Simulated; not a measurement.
# ZrS2: a line through an energy map

One line of a two-coordinate grid on ZrS₂ (P-3m1, No. 164; 3 atoms in the cell): lattice constant c is varied, at lattice constant a (and b) = 3.344 Å.

Method: DFT LDA, scalar-relativistic, plane waves, PAW.

16 further runs of the same task are left out: 16 set aside as unsound or not needed.

## Step 1: The system as given

It takes space group P-3m1 (No. 164, trigonal). Conventional cell: a = 3.596 Å, b = 3.596 Å, c = 5.649 Å, α = 90.00°, β = 90.00°, γ = 120.00°. Around Zr (site symmetry -3m) lie 6 S at 2.53 Å. S (site symmetry 3m) is surrounded by 3 Zr at 2.53 Å.

Coordinates:

```cif
data_structure
_symmetry_space_group_name_H-M 'P-3m1'
_symmetry_Int_Tables_number 164
_cell_length_a 3.5958
_cell_length_b 3.5958
_cell_length_c 5.6491
_cell_angle_alpha 90.000
_cell_angle_beta 90.000
_cell_angle_gamma 120.000
_cell_volume 63.25
loop_
_atom_site_label
_atom_site_type_symbol
_atom_site_symmetry_multiplicity
_atom_site_Wyckoff_symbol
_atom_site_fract_x
_atom_site_fract_y
_atom_site_fract_z
_atom_site_occupancy
Zr1 Zr 1 a 0.00000 0.00000 0.00000 1
S1 S 2 d 0.33333 0.66667 0.25701 1
```

This cell was relaxed beforehand with the same method: volume 21.08 Å³/atom, gap on the mesh 0.46 eV.

## Step 2: The scan

The energy is mapped over the lattice constants a and c of the conventional cell.

First coordinate, lattice constant a (and b): 7 values from 3.344 to 3.848 Å. Second coordinate, lattice constant c: 7 values from 4.971 to 6.327 Å.

Nothing else is relaxed (fractional coordinates fixed). Energies count from the relaxed crystal. Points are written as (first, second).

## Step 3: The run at (3.344 Å, 4.971 Å)

File input.yaml:

```yaml
crystal:
  lattice:
    - [3.3441, 0.0, 0.0]
    - [-1.67205, 2.8960755528, 0.0]
    - [0.0, 0.0, 4.9712]
  atoms:
    - { symbol: Zr, position: [0.0, 0.0, 0.0] }
    - { symbol: S, position: [0.3333333333, 0.6666666667, 0.2570116239] }
    - { symbol: S, position: [0.6666666667, 0.3333333333, 0.7429883761] }
basis:
  ecutwfc: 420
kpoints:
  mp_grid: { grid: [12, 12, 6] }
hamiltonian:
  xc: lda
  pseudopotentials: { kind: paw, paw: { folder: soft_1 } }
scf:
  occupations: { method: gaussian, width: 0.05 }
output:
  forces: true
  stress: true
  eigenvalues: true
```

Launch:

```sh
$ dft run input.yaml --threads 1 --pin off --max-ram 2048MiB --backend cpu --events-out ev --progress --plain --runs-dir out
```

The program printed, shortened:

```text
Warning: <dir> the record states the generating functional pbe (its physics header spells it `PBE`), which answers neither for hamiltonian.xc's functional nor for the lda family's — results may be inconsistent (PPs are generated against a specific XC)
[...]
Warning: RAYON_NUM_THREADS=1 ignored (pool sized by the plan → 1); use --threads N
[...]
Pseudopotentials: kind: paw
Pseudopotential: Zr, paw, valence charge 12, recommended cutoff 420 eV (normal), <dir>
Pseudopotential: S, paw, valence charge 6, recommended cutoff 420 eV (normal), <dir>
Functional definition: SPW92
[...]
Crystal: 3 atoms, lattice volume = 48.145 Å³
Basis set: ecut = 420 eV, 929 PW (Γ)
Bands: 16, of which v1, the nominal top of the filled ones, is band 12 counted from 1 (11 counted from 0)
Symmetry: 12 space group operations
Space group: P-3m1 (ITA 164), of the structure as read, at distance tolerance 3.6e-5 Å
k-points: 100 of 864
[...]
SCF iter   1: F=—  HF=-5821.878669 eV  |F-HF|=—  |Δ(HF+E_count)|=         —  Δρ=7.79e-2  dr2=9.89e0  ethr=3.10e-3  ⟨swp⟩=6.5  Hψ=10413  notcnv=0
[...]
SCF iter   8: F=-5819.438920 eV  HF=-5819.438920 eV  |F-HF|=2.49e-10  |Δ(HF+E_count)|=   1.95e-9  Δρ=7.80e-7  dr2=3.41e-10  ethr=6.72e-11  ⟨swp⟩=3.0  Hψ=5996  notcnv=0
[...]
SCF converged after 8 iterations
Free energy (F): -5819.438920 eV
[...]
E sigma→0 (E₀):  -5819.438820 eV
Entropy (-TS):   -0.000201 eV (-0.067 meV/atom)
Fermi energy:    12.564162 eV
[...]
--- Forces (eV/Å), atoms counted from 1 ---
  atom   1  Zr    -0.00000000     0.00000000     0.00000000
  atom   2  S     -0.00000000     0.00000000     4.56071488
  atom   3  S      0.00000000    -0.00000000    -4.56071488
[...]
--- Stress (GPa, compression-positive) ---
       49.107006      -0.000000       0.000000
        0.000000      49.107006      -0.000000
        0.000000      -0.000000      48.784741
  P = ⅓ Tr σ = 48.9996 GPa (489.996 kbar)
--- Band table (eV; the first three rows and the last of 100) ---
  k-point 0: bands = ["-35.8616", "-14.3965", "-13.9660", "-13.9660", "-2.4168", "0.9133", "5.5302", "7.8727", "7.8727", "12.1149", "12.1149", "12.5691", "13.4140", "13.4140", "14.8922", "17.4780"]
[...]
```

Wall time 8.8 s (1 thread of Arm Neoverse N1, shared host); peak memory 0.33 GiB.

Energy on the map's scale: 619 meV/atom.

## Step 4: The run at (3.344 Å, 5.197 Å)

input.yaml: that of step 3 with these lines changed.

```diff
@@ -4,3 +4,3 @@
     - [-1.67205, 2.8960755528, 0.0]
-    - [0.0, 0.0, 4.9712]
+    - [0.0, 0.0, 5.1972]
   atoms:
```

Launch:

```sh
$ dft run input.yaml --threads 1 --pin off --max-ram 2048MiB --backend cpu --events-out ev --progress --plain --runs-dir out
```

The program printed, shortened:

```text
Warning: <dir> the record states the generating functional pbe (its physics header spells it `PBE`), which answers neither for hamiltonian.xc's functional nor for the lda family's — results may be inconsistent (PPs are generated against a specific XC)
[...]
Warning: RAYON_NUM_THREADS=1 ignored (pool sized by the plan → 1); use --threads N
[...]
[... 4 set-up lines as earlier in the session ...]
[...]
Crystal: 3 atoms, lattice volume = 50.334 Å³
Basis set: ecut = 420 eV, 977 PW (Γ)
Bands: 16, of which v1, the nominal top of the filled ones, is band 12 counted from 1 (11 counted from 0)
[... 1 set-up line as earlier in the session ...]
Space group: P-3m1 (ITA 164), of the structure as read, at distance tolerance 3.7e-5 Å
k-points: 100 of 864
[...]
SCF iter   1: F=—  HF=-5822.537275 eV  |F-HF|=—  |Δ(HF+E_count)|=         —  Δρ=7.68e-2  dr2=1.08e1  ethr=3.10e-3  ⟨swp⟩=6.5  Hψ=10312  notcnv=0
[...]
SCF iter   8: F=-5820.017736 eV  HF=-5820.017736 eV  |F-HF|=1.26e-9  |Δ(HF+E_count)|=   6.47e-8  Δρ=2.31e-6  dr2=1.95e-9  ethr=4.17e-10  ⟨swp⟩=8.1  Hψ=9269  notcnv=0
[...]
SCF converged after 8 iterations
Free energy (F): -5820.017736 eV
[...]
E sigma→0 (E₀):  -5820.017617 eV
Entropy (-TS):   -0.000237 eV (-0.079 meV/atom)
Fermi energy:    11.618167 eV
[...]
--- Forces (eV/Å), atoms counted from 1 ---
  atom   1  Zr     0.00000000     0.00000000     0.00000000
  atom   2  S      0.00000000     0.00000000     3.68029238
  atom   3  S     -0.00000000    -0.00000000    -3.68029238
[...]
--- Stress (GPa, compression-positive) ---
       39.285980       0.000000       0.000000
        0.000000      39.285980      -0.000000
       -0.000000      -0.000000      36.221896
  P = ⅓ Tr σ = 38.2646 GPa (382.646 kbar)
--- Band table (eV; the first three rows and the last of 100) ---
  k-point 0: bands = ["-36.7039", "-15.1970", "-14.7597", "-14.7597", "-2.9194", "-0.0303", "5.0310", "7.5026", "7.5026", "11.3767", "11.3767", "11.5826", "12.7376", "12.7376", "13.7387", "16.8988"]
[...]
```

Run time: 9.6 s. Hardware: 1 thread of Arm Neoverse N1, shared host; peak memory 0.33 GiB.

On the map this point reads 426 meV/atom.

## Step 5: Grid point (3.344 Å, 5.423 Å)

input.yaml: that of step 4 with these lines changed.

```diff
@@ -4,3 +4,3 @@
     - [-1.67205, 2.8960755528, 0.0]
-    - [0.0, 0.0, 5.1972]
+    - [0.0, 0.0, 5.4231]
   atoms:
```

Launch:

```sh
$ dft run input.yaml --threads 1 --pin off --max-ram 2048MiB --backend cpu --events-out ev --progress --plain --runs-dir out
```

The program printed, shortened:

```text
[...]
SCF converged after 8 iterations
Free energy (F): -5820.435131 eV
[...]
E sigma→0 (E₀):  -5820.435035 eV
Entropy (-TS):   -0.000192 eV (-0.064 meV/atom)
Fermi energy:    10.759196 eV
[...]
--- Forces (eV/Å), atoms counted from 1 ---
  atom   1  Zr    -0.00000000     0.00000000     0.00000000
  atom   2  S      0.00000000     0.00000000     2.76561311
  atom   3  S     -0.00000000    -0.00000000    -2.76561311
[...]
--- Stress (GPa, compression-positive) ---
       31.216696      -0.000000       0.000000
       -0.000000      31.216696      -0.000000
        0.000000      -0.000000      25.145261
  P = ⅓ Tr σ = 29.1929 GPa (291.929 kbar)
--- Band table (eV; the first three rows and the last of 100) ---
  k-point 0: bands = ["-37.4894", "-15.9354", "-15.5033", "-15.5033", "-3.3848", "-0.8767", "4.5791", "7.1770", "7.1770", "10.6672", "10.7238", "10.7238", "12.1207", "12.1207", "12.6774", "16.0725"]
[...]
```

Wall time 8.6 s (1 thread of Arm Neoverse N1, shared host); peak memory 0.34 GiB.

On the map this point reads 287 meV/atom.

## Step 6: Grid point (3.344 Å, 5.649 Å)

input.yaml: that of step 5 with these lines changed.

```diff
@@ -4,3 +4,3 @@
     - [-1.67205, 2.8960755528, 0.0]
-    - [0.0, 0.0, 5.4231]
+    - [0.0, 0.0, 5.6490878706]
   atoms:
```

Launch:

```sh
$ dft run input.yaml --threads 1 --pin off --max-ram 2048MiB --backend cpu --events-out ev --progress --plain --runs-dir out
```

The program printed, shortened:

```text
[...]
SCF converged after 7 iterations
Free energy (F): -5820.710652 eV
[...]
E sigma→0 (E₀):  -5820.710560 eV
Entropy (-TS):   -0.000185 eV (-0.062 meV/atom)
Fermi energy:    10.099170 eV
[...]
--- Forces (eV/Å), atoms counted from 1 ---
  atom   1  Zr    -0.00000000     0.00000000     0.00000000
  atom   2  S      0.00000000     0.00000000     1.86165405
  atom   3  S      0.00000000    -0.00000000    -1.86165405
[...]
--- Stress (GPa, compression-positive) ---
       24.476023      -0.000000      -0.000000
       -0.000000      24.476023      -0.000000
       -0.000000      -0.000000      15.371796
  P = ⅓ Tr σ = 21.4413 GPa (214.413 kbar)
--- Band table (eV; the first three rows and the last of 100) ---
  k-point 0: bands = ["-38.2204", "-16.6156", "-16.1989", "-16.1989", "-3.8192", "-1.6410", "4.1637", "6.8881", "6.8881", "9.8139", "10.1407", "10.1407", "11.5544", "11.5544", "11.7066", "15.2779"]
[...]
```

It took 8.8 s on 1 thread of Arm Neoverse N1, shared host; peak memory 0.34 GiB.

That is 195 meV/atom from the zero.

## Step 7: Grid point (3.344 Å, 5.875 Å)

input.yaml: that of step 6 with these lines changed.

```diff
@@ -4,3 +4,3 @@
     - [-1.67205, 2.8960755528, 0.0]
-    - [0.0, 0.0, 5.6490878706]
+    - [0.0, 0.0, 5.8751]
   atoms:
```

Launch:

```sh
$ dft run input.yaml --threads 1 --pin off --max-ram 2048MiB --backend cpu --events-out ev --progress --plain --runs-dir out
```

The program printed, shortened:

```text
Warning: <dir> the record states the generating functional pbe (its physics header spells it `PBE`), which answers neither for hamiltonian.xc's functional nor for the lda family's — results may be inconsistent (PPs are generated against a specific XC)
[...]
Warning: RAYON_NUM_THREADS=1 ignored (pool sized by the plan → 1); use --threads N
[...]
[... 4 set-up lines as earlier in the session ...]
[...]
Crystal: 3 atoms, lattice volume = 56.899 Å³
Basis set: ecut = 420 eV, 1135 PW (Γ)
Bands: 16, of which v1, the nominal top of the filled ones, is band 12 counted from 1 (11 counted from 0)
[... 1 set-up line as earlier in the session ...]
Space group: P-3m1 (ITA 164), of the structure as read, at distance tolerance 3.8e-5 Å
k-points: 100 of 864
[...]
SCF iter   1: F=—  HF=-5823.714371 eV  |F-HF|=—  |Δ(HF+E_count)|=         —  Δρ=7.71e-2  dr2=1.52e1  ethr=3.10e-3  ⟨swp⟩=6.7  Hψ=10224  notcnv=0
[...]
SCF iter   8: F=-5820.860351 eV  HF=-5820.860351 eV  |F-HF|=6.54e-10  |Δ(HF+E_count)|=   1.18e-8  Δρ=1.37e-6  dr2=1.00e-9  ethr=1.67e-10  ⟨swp⟩=3.0  Hψ=6424  notcnv=0
[...]
SCF converged after 8 iterations
Free energy (F): -5820.860351 eV
[...]
E sigma→0 (E₀):  -5820.860117 eV
Entropy (-TS):   -0.000468 eV (-0.156 meV/atom)
Fermi energy:    9.486652 eV
[...]
--- Forces (eV/Å), atoms counted from 1 ---
  atom   1  Zr     0.00000000     0.00000000     0.00000000
  atom   2  S      0.00000000     0.00000000     0.99030650
  atom   3  S      0.00000000    -0.00000000    -0.99030650
[...]
--- Stress (GPa, compression-positive) ---
       18.859085       0.000000       0.000000
       -0.000000      18.859085      -0.000000
        0.000000      -0.000000       6.734825
  P = ⅓ Tr σ = 14.8177 GPa (148.177 kbar)
--- Band table (eV; the first three rows and the last of 100) ---
  k-point 0: bands = ["-38.9003", "-17.2433", "-16.8496", "-16.8496", "-4.2251", "-2.3325", "3.7774", "6.6310", "6.6310", "9.0182", "9.6177", "9.6177", "10.8203", "11.0314", "11.0314", "14.5161"]
[...]
```

It took 9.7 s on 1 thread of Arm Neoverse N1, shared host; peak memory 0.34 GiB.

On the map this point reads 145 meV/atom.

(Part 1 of 2 ends here.)
